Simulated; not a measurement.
# Na2TlGaF6: a kick along a soft mode, part 2 of 2

The task, for Na2TlGaF6: push the atoms along a low mode and relax.

DFT PBEsol, scalar-relativistic, plane waves, PAW.

## (6) Relaxing from there

input.yaml

```yaml
crystal:
  lattice:
    - [0.0, 4.4281556653, 4.4281556653]
    - [4.4281556653, 0.0, 4.4281556653]
    - [4.4281556653, 4.4281556653, 0.0]
  atoms:
    - { symbol: Na, position: [0.75, 0.75, 0.7739526397] }
    - { symbol: Na, position: [0.25, 0.25, 0.2739526397] }
    - { symbol: Tl, position: [0.5, 0.5, 0.500308659] }
    - { symbol: Ga, position: [0.0, 0.0, -0.0034556529] }
    - { symbol: F, position: [0.7831992554, 0.2168007446, 0.2068880855] }
    - { symbol: F, position: [0.2140837847, 0.2140837847, 0.7760035562] }
    - { symbol: F, position: [0.2113668248, 0.7886331752, 0.7787205161] }
    - { symbol: F, position: [0.2168007446, 0.7831992554, 0.2068880855] }
    - { symbol: F, position: [0.7886331752, 0.2113668248, 0.7787205161] }
    - { symbol: F, position: [0.7859162153, 0.7859162153, 0.2041711256] }
basis:
  ecutwfc: 420
kpoints:
  mp_grid: { grid: [6, 6, 6] }
hamiltonian:
  xc: pbesol
scf:
  occupations: { method: gaussian, width: 0.05 }
output:
  forces: true
  stress: true
  eigenvalues: true
  write_density: true
  write_potential: true
  elf: true
  volumetric_format: npy
relax:
  adjacent_minimum: "off"
  f_tol: 0.008
  max_steps: 80
  cell: { stress_tol: 0.08 }
```

On the command line:

```sh
$ dft run input.yaml --threads 2 --pin off --max-ram 5120MiB --backend cpu --events-out ev --progress --plain --runs-dir out
```

The program printed:

```text
Warning: RAYON_NUM_THREADS=2 ignored (pool sized by the plan → 2); use --threads N
Engine: dft, x86_64-unknown-linux-gnu
Pseudopotentials: kind: paw
Pseudopotential: Na, paw, valence charge 9, recommended cutoff 420 eV (normal), Na.paw
Pseudopotential: Tl, paw, valence charge 13, recommended cutoff 420 eV (normal), Tl.paw
Pseudopotential: Ga, paw, valence charge 13, recommended cutoff 420 eV (normal), Ga.paw
Pseudopotential: F, paw, valence charge 7, recommended cutoff 420 eV (normal), F.paw
Functional definition: PBEsol
  exchange = pbesol_x
  correlation = pbesol_c
Crystal: 10 atoms, lattice volume = 173.660 Å³
Basis set: ecut = 420 eV, 3479 PW (Γ), exchange–correlation on 90×90×90 points (8 copies of the dense FFT grid, shifted against one another)
Bands: 53, of which v1, the nominal top of the filled ones, is band 43 counted from 1 (42 counted from 0)
Symmetry: 4 space group operations
Space group: Imm2 (ITA 44), of the structure as read, at distance tolerance 5.6e-5 Å
k-points: 46 of 216 (time reversal used)
Non-local potential: Na, projectors of the file, l = 0: 3, l = 1: 2, l = 2: 1
Non-local potential: Tl, projectors of the file, l = 0: 2, l = 1: 2, l = 2: 2, l = 3: 1
Non-local potential: Ga, projectors of the file, l = 0: 2, l = 1: 2, l = 2: 3, l = 3: 1
Non-local potential: F, projectors of the file, l = 0: 2, l = 1: 2, l = 2: 1
PAW form: soft (Blöchl's): semilocal exchange-correlation on the pseudo side does not see the compensation charge
PAW frozen core: Na, regenerated for the run's functional, and the local potential with it (the file was generated under x = pbe(κ = 0.804, μ = 0.2195149727645171), c = pbe(β = 0.06672455060314922))
PAW frozen core: Tl, regenerated for the run's functional, and the local potential with it (the file was generated under x = pbe(κ = 0.804, μ = 0.2195149727645171), c = pbe(β = 0.06672455060314922))
PAW frozen core: Ga, regenerated for the run's functional, and the local potential with it (the file was generated under x = pbe(κ = 0.804, μ = 0.2195149727645171), c = pbe(β = 0.06672455060314922))
PAW frozen core: F, regenerated for the run's functional, and the local potential with it (the file was generated under x = pbe(κ = 0.804, μ = 0.2195149727645171), c = pbe(β = 0.06672455060314922))
PAW one-centre angular grid: Na, 110 points (default); XC on 64 Gauss nodes
PAW one-centre angular grid: Tl, 590 points (default); XC on 64 Gauss nodes
PAW one-centre angular grid: Ga, 590 points (default); XC on 64 Gauss nodes
PAW one-centre angular grid: F, 110 points (default); XC on 64 Gauss nodes
Initial density: superposition of atomic densities (neutral atoms: chi_scale 0, normalization atom), corrected by the library's trained network
Initial wavefunctions: pseudopotential atomic-orbital guess
Functional: x = pbesol(κ = 0.804, μ = 0.12345679012345678), c = pbesol(β = 0.046)
SCF iter   1: F=—  HF=-22800.054109 eV  |F-HF|=—  |Δ(HF+E_count)|=         —  Δρ=1.14e-2  dr2=1.39e-1  ethr=1.77e-3  ⟨swp⟩=6.2  Hψ=9631  notcnv=0  defer=7
preconditioner: auto → Resta (q_TF=auto, 2.427 Å⁻¹)  ε∞=3.0  [insulator: Δε(μ)=3.332 eV  Ē_g=17.919 eV  σ=0.050 eV  W_gap=1.00  n_scr=50 (ndim 8)  ℏωp=25.5 eV  f_vac=0.278  D(μ)=0.00/eV (n_scr^D=0)  ε∞_Penn≈3.0]
SCF iter   2: F=—  HF=-22800.014383 eV  |F-HF|=—  |Δ(HF+E_count)|=   3.97e-2  Δρ=2.54e-3  dr2=4.64e-3  ethr=1.62e-4  ⟨swp⟩=2.0  Hψ=4626  notcnv=0  defer=204
SCF iter   3: F=—  HF=-22800.013473 eV  |F-HF|=—  |Δ(HF+E_count)|=   9.10e-4  Δρ=7.23e-4  dr2=6.18e-4  ethr=5.40e-6  ⟨swp⟩=2.0  Hψ=3843  notcnv=0  defer=204
SCF iter   4: F=—  HF=-22800.013668 eV  |F-HF|=—  |Δ(HF+E_count)|=   1.95e-4  Δρ=2.24e-4  dr2=6.96e-5  ethr=7.18e-7  ⟨swp⟩=2.0  Hψ=3568  notcnv=0  defer=204
SCF iter   5: F=—  HF=-22800.013783 eV  |F-HF|=—  |Δ(HF+E_count)|=   1.15e-4  Δρ=6.30e-5  dr2=1.02e-5  ethr=8.10e-8  ⟨swp⟩=2.0  Hψ=3568  notcnv=0  defer=204
SCF iter   6: F=—  HF=-22800.013792 eV  |F-HF|=—  |Δ(HF+E_count)|=   8.51e-6  Δρ=2.26e-5  dr2=1.15e-6  ethr=1.18e-8  ⟨swp⟩=2.0  Hψ=3568  notcnv=0  defer=204
SCF iter   7: F=-22800.013793 eV  HF=-22800.013793 eV  |F-HF|=3.22e-8  |Δ(HF+E_count)|=   1.64e-6  Δρ=4.80e-6  dr2=4.10e-8  ethr=1.16e-10  ⟨swp⟩=11.5  Hψ=17320  notcnv=0
SCF 1 converged in 7 iterations: F = -22800.013793 eV  dr2 = 4.10e-8
relax step   1: F+E_penalty+E_count = -22800.01379330 eV  Δ(F+E_penalty+E_count) = +0.000e0 eV  max|allowed force component| = 1.042e-1 eV/Å  Δτ_max = 0.0000 Å  P = +0.010 GPa  Ω = 173.660 Å³  (7 SCF iters, dr2 threshold 1.00e-7 eV, accepted)
Crystal: 10 atoms, lattice volume = 174.364 Å³
Basis set: ecut = 420 eV, 3451 PW (Γ), exchange–correlation on 90×90×90 points (8 copies of the dense FFT grid, shifted against one another)
Initial density: handed on by an earlier stage of this run
Initial wavefunctions: those handed on with the density
iter 1 solved again at ethr=1.87e-4 eV; its pass at ethr=3.10e-3 eV (dr2=1.61e-1 eV) is discarded
SCF iter   1: F=—  HF=-22800.128000 eV  |F-HF|=—  |Δ(HF+E_count)|=         —  Δρ=1.27e-2  dr2=1.63e-1  ethr=1.87e-4  ⟨swp⟩=1.8  Hψ=9637  notcnv=0
preconditioner: auto → Resta (q_TF=auto, 2.425 Å⁻¹)  ε∞=3.0  [insulator: Δε(μ)=3.459 eV  Ē_g=18.038 eV  σ=0.050 eV  W_gap=1.00  n_scr=50 (ndim 8)  ℏωp=25.5 eV  f_vac=0.276  D(μ)=0.00/eV (n_scr^D=0)  ε∞_Penn≈3.0]
SCF iter   2: F=—  HF=-22800.075891 eV  |F-HF|=—  |Δ(HF+E_count)|=   5.21e-2  Δρ=6.44e-3  dr2=4.49e-2  ethr=1.87e-4  ⟨swp⟩=2.1  Hψ=2902  notcnv=0
SCF iter   3: F=—  HF=-22800.057332 eV  |F-HF|=—  |Δ(HF+E_count)|=   1.86e-2  Δρ=1.38e-3  dr2=2.54e-3  ethr=5.22e-5  ⟨swp⟩=2.2  Hψ=4795  notcnv=0
SCF iter   4: F=—  HF=-22800.056966 eV  |F-HF|=—  |Δ(HF+E_count)|=   3.66e-4  Δρ=8.47e-4  dr2=8.61e-4  ethr=2.95e-6  ⟨swp⟩=2.0  Hψ=4101  notcnv=0
SCF iter   5: F=—  HF=-22800.056847 eV  |F-HF|=—  |Δ(HF+E_count)|=   1.19e-4  Δρ=2.51e-4  dr2=1.09e-4  ethr=1.00e-6  ⟨swp⟩=2.0  Hψ=3149  notcnv=0
SCF iter   6: F=—  HF=-22800.056971 eV  |F-HF|=—  |Δ(HF+E_count)|=   1.24e-4  Δρ=8.35e-5  dr2=1.27e-5  ethr=1.26e-7  ⟨swp⟩=2.0  Hψ=4178  notcnv=0
SCF iter   7: F=—  HF=-22800.056976 eV  |F-HF|=—  |Δ(HF+E_count)|=   5.76e-6  Δρ=3.37e-5  dr2=1.43e-6  ethr=1.48e-8  ⟨swp⟩=2.0  Hψ=4324  notcnv=0
SCF iter   8: F=-22800.056977 eV  HF=-22800.056977 eV  |F-HF|=8.48e-8  |Δ(HF+E_count)|=   7.87e-7  Δρ=1.01e-5  dr2=1.27e-7  ethr=7.89e-10  ⟨swp⟩=10.3  Hψ=17983  notcnv=0
SCF 2 converged in 8 iterations: F = -22800.056977 eV  dr2 = 1.27e-7
relax step   2: F+E_penalty+E_count = -22800.05697730 eV  Δ(F+E_penalty+E_count) = -4.318e-2 eV  max|allowed force component| = 1.450e-1 eV/Å  Δτ_max = 0.1020 Å  P = -0.081 GPa  Ω = 174.364 Å³  energy of the carried Pulay correction = -2.031e-3 eV  (8 SCF iters, dr2 threshold 6.79e-7 eV, accepted)
Crystal: 10 atoms, lattice volume = 175.110 Å³
Basis set: ecut = 420 eV, 3447 PW (Γ), exchange–correlation on 90×90×90 points (8 copies of the dense FFT grid, shifted against one another)
iter 1 solved again at ethr=3.36e-4 eV; its pass at ethr=3.10e-3 eV (dr2=2.89e-1 eV) is discarded
SCF iter   1: F=—  HF=-22800.275082 eV  |F-HF|=—  |Δ(HF+E_count)|=         —  Δρ=1.69e-2  dr2=2.89e-1  ethr=3.36e-4  ⟨swp⟩=2.0  Hψ=10554  notcnv=0
preconditioner: auto → Resta (q_TF=auto, 2.423 Å⁻¹)  ε∞=3.0  [insulator: Δε(μ)=3.535 eV  Ē_g=18.084 eV  σ=0.050 eV  W_gap=1.00  n_scr=50 (ndim 8)  ℏωp=25.4 eV  f_vac=0.274  D(μ)=0.00/eV (n_scr^D=0)  ε∞_Penn≈3.0]
SCF iter   2: F=—  HF=-22800.181836 eV  |F-HF|=—  |Δ(HF+E_count)|=   9.32e-2  Δρ=8.57e-3  dr2=8.10e-2  ethr=3.35e-4  ⟨swp⟩=2.3  Hψ=2984  notcnv=0
SCF iter   3: F=—  HF=-22800.146644 eV  |F-HF|=—  |Δ(HF+E_count)|=   3.52e-2  Δρ=1.32e-3  dr2=2.83e-3  ethr=9.42e-5  ⟨swp⟩=3.0  Hψ=4866  notcnv=0
SCF iter   4: F=—  HF=-22800.146372 eV  |F-HF|=—  |Δ(HF+E_count)|=   2.72e-4  Δρ=9.93e-4  dr2=1.16e-3  ethr=3.29e-6  ⟨swp⟩=2.0  Hψ=4385  notcnv=0  defer=1
SCF iter   5: F=—  HF=-22800.146217 eV  |F-HF|=—  |Δ(HF+E_count)|=   1.55e-4  Δρ=2.50e-4  dr2=1.06e-4  ethr=1.35e-6  ⟨swp⟩=2.0  Hψ=3961  notcnv=0  defer=1
SCF iter   6: F=—  HF=-22800.146386 eV  |F-HF|=—  |Δ(HF+E_count)|=   1.70e-4  Δρ=6.32e-5  dr2=9.34e-6  ethr=1.23e-7  ⟨swp⟩=2.0  Hψ=4312  notcnv=0  defer=1
SCF iter   7: F=-22800.146408 eV  HF=-22800.146405 eV  |F-HF|=2.49e-6  |Δ(HF+E_count)|=   1.89e-5  Δρ=1.76e-5  dr2=7.47e-7  ethr=1.16e-9  ⟨swp⟩=8.8  Hψ=18642  notcnv=0
SCF 3 converged in 7 iterations: F = -22800.146408 eV  dr2 = 7.47e-7
relax step   3: F+E_penalty+E_count = -22800.14640779 eV  Δ(F+E_penalty+E_count) = -8.943e-2 eV  max|allowed force component| = 1.887e-1 eV/Å  Δτ_max = 0.1411 Å  P = -0.117 GPa  Ω = 175.110 Å³  energy of the carried Pulay correction = -4.173e-3 eV  (7 SCF iters, dr2 threshold 1.00e-6 eV, accepted)
[... from here on, the SCF cycles and remarks between the steps are left out ...]
relax step   4: F+E_penalty+E_count = -22800.31332723 eV  Δ(F+E_penalty+E_count) = -1.669e-1 eV  max|allowed force component| = 2.111e-1 eV/Å  Δτ_max = 0.1949 Å  P = +0.244 GPa  Ω = 175.112 Å³  energy of the carried Pulay correction = -4.180e-3 eV  (8 SCF iters, dr2 threshold 1.00e-6 eV, accepted)
relax step   5: F+E_penalty+E_count = -22800.41006168 eV  Δ(F+E_penalty+E_count) = -9.673e-2 eV  max|allowed force component| = 2.657e-1 eV/Å  Δτ_max = 0.1952 Å  P = +0.592 GPa  Ω = 177.031 Å³  energy of the carried Pulay correction = -9.650e-3 eV  (8 SCF iters, dr2 threshold 1.00e-6 eV, accepted)
relax step   6: F+E_penalty+E_count = -22800.47240161 eV  Δ(F+E_penalty+E_count) = -6.234e-2 eV  max|allowed force component| = 1.422e-1 eV/Å  Δτ_max = 0.0655 Å  P = +0.416 GPa  Ω = 176.492 Å³  energy of the carried Pulay correction = -8.118e-3 eV  (7 SCF iters, dr2 threshold 1.00e-6 eV, accepted)
relax step   7: F+E_penalty+E_count = -22800.55683251 eV  Δ(F+E_penalty+E_count) = -8.443e-2 eV  max|allowed force component| = 3.792e-1 eV/Å  Δτ_max = 0.1957 Å  P = +0.065 GPa  Ω = 177.228 Å³  energy of the carried Pulay correction = -1.021e-2 eV  (7 SCF iters, dr2 threshold 1.00e-6 eV, accepted)
relax step   8: F+E_penalty+E_count = -22800.56986881 eV  Δ(F+E_penalty+E_count) = -1.304e-2 eV  max|allowed force component| = 3.387e-1 eV/Å  Δτ_max = 0.0869 Å  P = -0.151 GPa  Ω = 178.679 Å³  energy of the carried Pulay correction = -1.430e-2 eV  (7 SCF iters, dr2 threshold 1.00e-6 eV, accepted)
relax step   9: F+E_penalty+E_count = -22800.57772548 eV  Δ(F+E_penalty+E_count) = -7.857e-3 eV  max|allowed force component| = 3.153e-1 eV/Å  Δτ_max = 0.0410 Å  P = -0.135 GPa  Ω = 179.208 Å³  energy of the carried Pulay correction = -1.578e-2 eV  (7 SCF iters, dr2 threshold 1.00e-6 eV, accepted)
relax step  10: F+E_penalty+E_count = -22800.58457248 eV  Δ(F+E_penalty+E_count) = -6.847e-3 eV  max|allowed force component| = 3.729e-2 eV/Å  Δτ_max = 0.0289 Å  P = -0.158 GPa  Ω = 179.702 Å³  energy of the carried Pulay correction = -1.716e-2 eV  (6 SCF iters, dr2 threshold 1.00e-6 eV, accepted)
relax step  11: F+E_penalty+E_count = -22800.58956907 eV  Δ(F+E_penalty+E_count) = -4.997e-3 eV  max|allowed force component| = 2.384e-2 eV/Å  Δτ_max = 0.0180 Å  P = +0.005 GPa  Ω = 178.889 Å³  energy of the carried Pulay correction = -1.489e-2 eV  (7 SCF iters, dr2 threshold 3.17e-7 eV, accepted)
relax step  12: F+E_penalty+E_count = -22800.58995994 eV  Δ(F+E_penalty+E_count) = -3.909e-4 eV  max|allowed force component| = 2.125e-2 eV/Å  Δτ_max = 0.0065 Å  P = -0.008 GPa  Ω = 178.869 Å³  energy of the carried Pulay correction = -1.483e-2 eV  (7 SCF iters, dr2 threshold 3.55e-8 eV, accepted)
relax step  13: F+E_penalty+E_count = -22800.59035235 eV  Δ(F+E_penalty+E_count) = -3.924e-4 eV  max|allowed force component| = 4.088e-3 eV/Å  Δτ_max = 0.0017 Å  P = -0.005 GPa  Ω = 178.755 Å³  energy of the carried Pulay correction = -1.451e-2 eV  (6 SCF iters, dr2 threshold 2.82e-8 eV, accepted)
relax step  14: F+E_penalty+E_count = -22800.68525785 eV  Δ(F+E_penalty+E_count) = -9.491e-2 eV  max|allowed force component| = 4.941e-3 eV/Å  Δτ_max = 0.0000 Å  P = +0.756 GPa  Ω = 178.755 Å³  stress off target by 1.94e0 GPa  SCF on the basis re-selected at this cell (its energy is not comparable with the rows above)  (9 SCF iters)
relax step  15: F+E_penalty+E_count = -22800.72155912 eV  Δ(F+E_penalty+E_count) = -3.630e-2 eV  max|allowed force component| = 6.294e-2 eV/Å  Δτ_max = 0.0440 Å  P = +0.011 GPa  Ω = 181.601 Å³  energy of the carried Pulay correction = -8.026e-3 eV  (7 SCF iters, dr2 threshold 1.00e-6 eV, accepted)
relax step  16: F+E_penalty+E_count = -22800.72357845 eV  Δ(F+E_penalty+E_count) = -2.019e-3 eV  max|allowed force component| = 2.447e-2 eV/Å  Δτ_max = 0.0396 Å  P = -0.027 GPa  Ω = 183.275 Å³  energy of the carried Pulay correction = -1.268e-2 eV  (7 SCF iters, dr2 threshold 4.54e-7 eV, accepted)
Crystal: 10 atoms, lattice volume = 182.951 Å³
iter 1 solved again at ethr=3.29e-6 eV; its pass at ethr=3.10e-3 eV (dr2=2.83e-3 eV) is discarded
SCF iter   1: F=—  HF=-22800.726054 eV  |F-HF|=—  |Δ(HF+E_count)|=         —  Δρ=1.75e-3  dr2=2.99e-3  ethr=3.29e-6  ⟨swp⟩=2.2  Hψ=9681  notcnv=0
preconditioner: auto → Resta (q_TF=auto, 2.406 Å⁻¹)  ε∞=2.9  [insulator: Δε(μ)=4.075 eV  Ē_g=18.126 eV  σ=0.050 eV  W_gap=1.00  n_scr=46 (ndim 8)  ℏωp=24.9 eV  f_vac=0.311  D(μ)=0.00/eV (n_scr^D=0)  ε∞_Penn≈2.9]
SCF iter   2: F=—  HF=-22800.725171 eV  |F-HF|=—  |Δ(HF+E_count)|=   8.82e-4  Δρ=8.27e-4  dr2=5.33e-4  ethr=3.29e-6  ⟨swp⟩=3.0  Hψ=4166  notcnv=0
SCF iter   3: F=—  HF=-22800.725025 eV  |F-HF|=—  |Δ(HF+E_count)|=   1.47e-4  Δρ=2.50e-4  dr2=7.15e-5  ethr=6.20e-7  ⟨swp⟩=2.0  Hψ=4132  notcnv=0
SCF iter   4: F=—  HF=-22800.725015 eV  |F-HF|=—  |Δ(HF+E_count)|=   9.69e-6  Δρ=7.19e-5  dr2=8.05e-6  ethr=8.32e-8  ⟨swp⟩=2.0  Hψ=3906  notcnv=0
SCF iter   5: F=—  HF=-22800.724962 eV  |F-HF|=—  |Δ(HF+E_count)|=   5.27e-5  Δρ=1.93e-5  dr2=8.43e-7  ethr=9.36e-9  ⟨swp⟩=2.0  Hψ=4299  notcnv=0
SCF iter   6: F=—  HF=-22800.724962 eV  |F-HF|=—  |Δ(HF+E_count)|=   9.12e-8  Δρ=1.26e-5  dr2=2.10e-7  ethr=9.80e-10  ⟨swp⟩=2.0  Hψ=3957  notcnv=0
SCF iter   7: F=-22800.724962 eV  HF=-22800.724962 eV  |F-HF|=2.84e-8  |Δ(HF+E_count)|=   7.52e-9  Δρ=3.56e-6  dr2=2.55e-8  ethr=4.35e-11  ⟨swp⟩=7.5  Hψ=17857  notcnv=0
the search or the solves at the SCF's close seem to have found levels that the self-consistency loop had missed (the run counts 1). By its estimate they hold under 1e-12 electrons; where the run keeps them, the occupations were computed again with them
SCF 17 converged in 7 iterations: F = -22800.724962 eV  dr2 = 2.55e-8
relax step  17: F+E_penalty+E_count = -22800.72496235 eV  Δ(F+E_penalty+E_count) = -1.384e-3 eV  max|allowed force component| = 1.177e-2 eV/Å  Δτ_max = 0.0072 Å  P = +0.021 GPa  Ω = 182.951 Å³  energy of the carried Pulay correction = -1.178e-2 eV  (7 SCF iters, dr2 threshold 3.74e-8 eV, accepted)
Crystal: 10 atoms, lattice volume = 183.057 Å³
iter 1 solved again at ethr=1.64e-7 eV; its pass at ethr=3.10e-3 eV (dr2=1.41e-4 eV) is discarded
SCF iter   1: F=—  HF=-22800.724809 eV  |F-HF|=—  |Δ(HF+E_count)|=         —  Δρ=3.10e-4  dr2=1.56e-4  ethr=1.64e-7  ⟨swp⟩=2.6  Hψ=9298  notcnv=0
preconditioner: auto → Resta (q_TF=auto, 2.406 Å⁻¹)  ε∞=2.9  [insulator: Δε(μ)=4.081 eV  Ē_g=18.128 eV  σ=0.050 eV  W_gap=1.00  n_scr=46 (ndim 8)  ℏωp=24.9 eV  f_vac=0.312  D(μ)=0.00/eV (n_scr^D=0)  ε∞_Penn≈2.9]
SCF iter   2: F=—  HF=-22800.724766 eV  |F-HF|=—  |Δ(HF+E_count)|=   4.35e-5  Δρ=1.42e-4  dr2=2.41e-5  ethr=1.64e-7  ⟨swp⟩=2.0  Hψ=3541  notcnv=0
SCF iter   3: F=—  HF=-22800.724761 eV  |F-HF|=—  |Δ(HF+E_count)|=   4.69e-6  Δρ=4.72e-5  dr2=2.98e-6  ethr=2.81e-8  ⟨swp⟩=2.2  Hψ=3924  notcnv=0
SCF iter   4: F=—  HF=-22800.724714 eV  |F-HF|=—  |Δ(HF+E_count)|=   4.70e-5  Δρ=2.03e-5  dr2=5.68e-7  ethr=3.46e-9  ⟨swp⟩=2.0  Hψ=4318  notcnv=0
SCF iter   5: F=—  HF=-22800.724714 eV  |F-HF|=—  |Δ(HF+E_count)|=   1.33e-7  Δρ=4.45e-6  dr2=3.61e-8  ethr=6.61e-10  ⟨swp⟩=2.0  Hψ=4212  notcnv=0
SCF iter   6: F=—  HF=-22800.724714 eV  |F-HF|=—  |Δ(HF+E_count)|=   2.53e-8  Δρ=3.88e-6  dr2=1.68e-8  ethr=1.01e-11  ⟨swp⟩=8.5  Hψ=15661  notcnv=0
```

Run time: 13 min. Hardware: 2 threads of Intel Xeon at 2.50GHz (Skylake/Cascade Lake), shared host.

Time ran out before the run ended; nothing from it is used below.

## (7) Summary of results

This closing draws on all 2 parts. Changes of volume or cell count from the first structure of part 1.

| quantity | value |
| --- | --- |
| end of the relaxation, from the reference (kick along a soft mode, step 3) | -93.7 meV/atom |
| final space group (kick along a soft mode, step 3) | I4/m (tolerance 0.01 Å; reference Fm-3m) |
| volume change (kick along a soft mode, step 3) | -9.58 % |

**Reading.** Kick along a soft mode, step 3: it ends 93.7 meV/atom below the reference in I4/m: the more symmetric structure was not the lowest nearby. These runs have no spin-orbit coupling; with Tl it would split and shift bands.
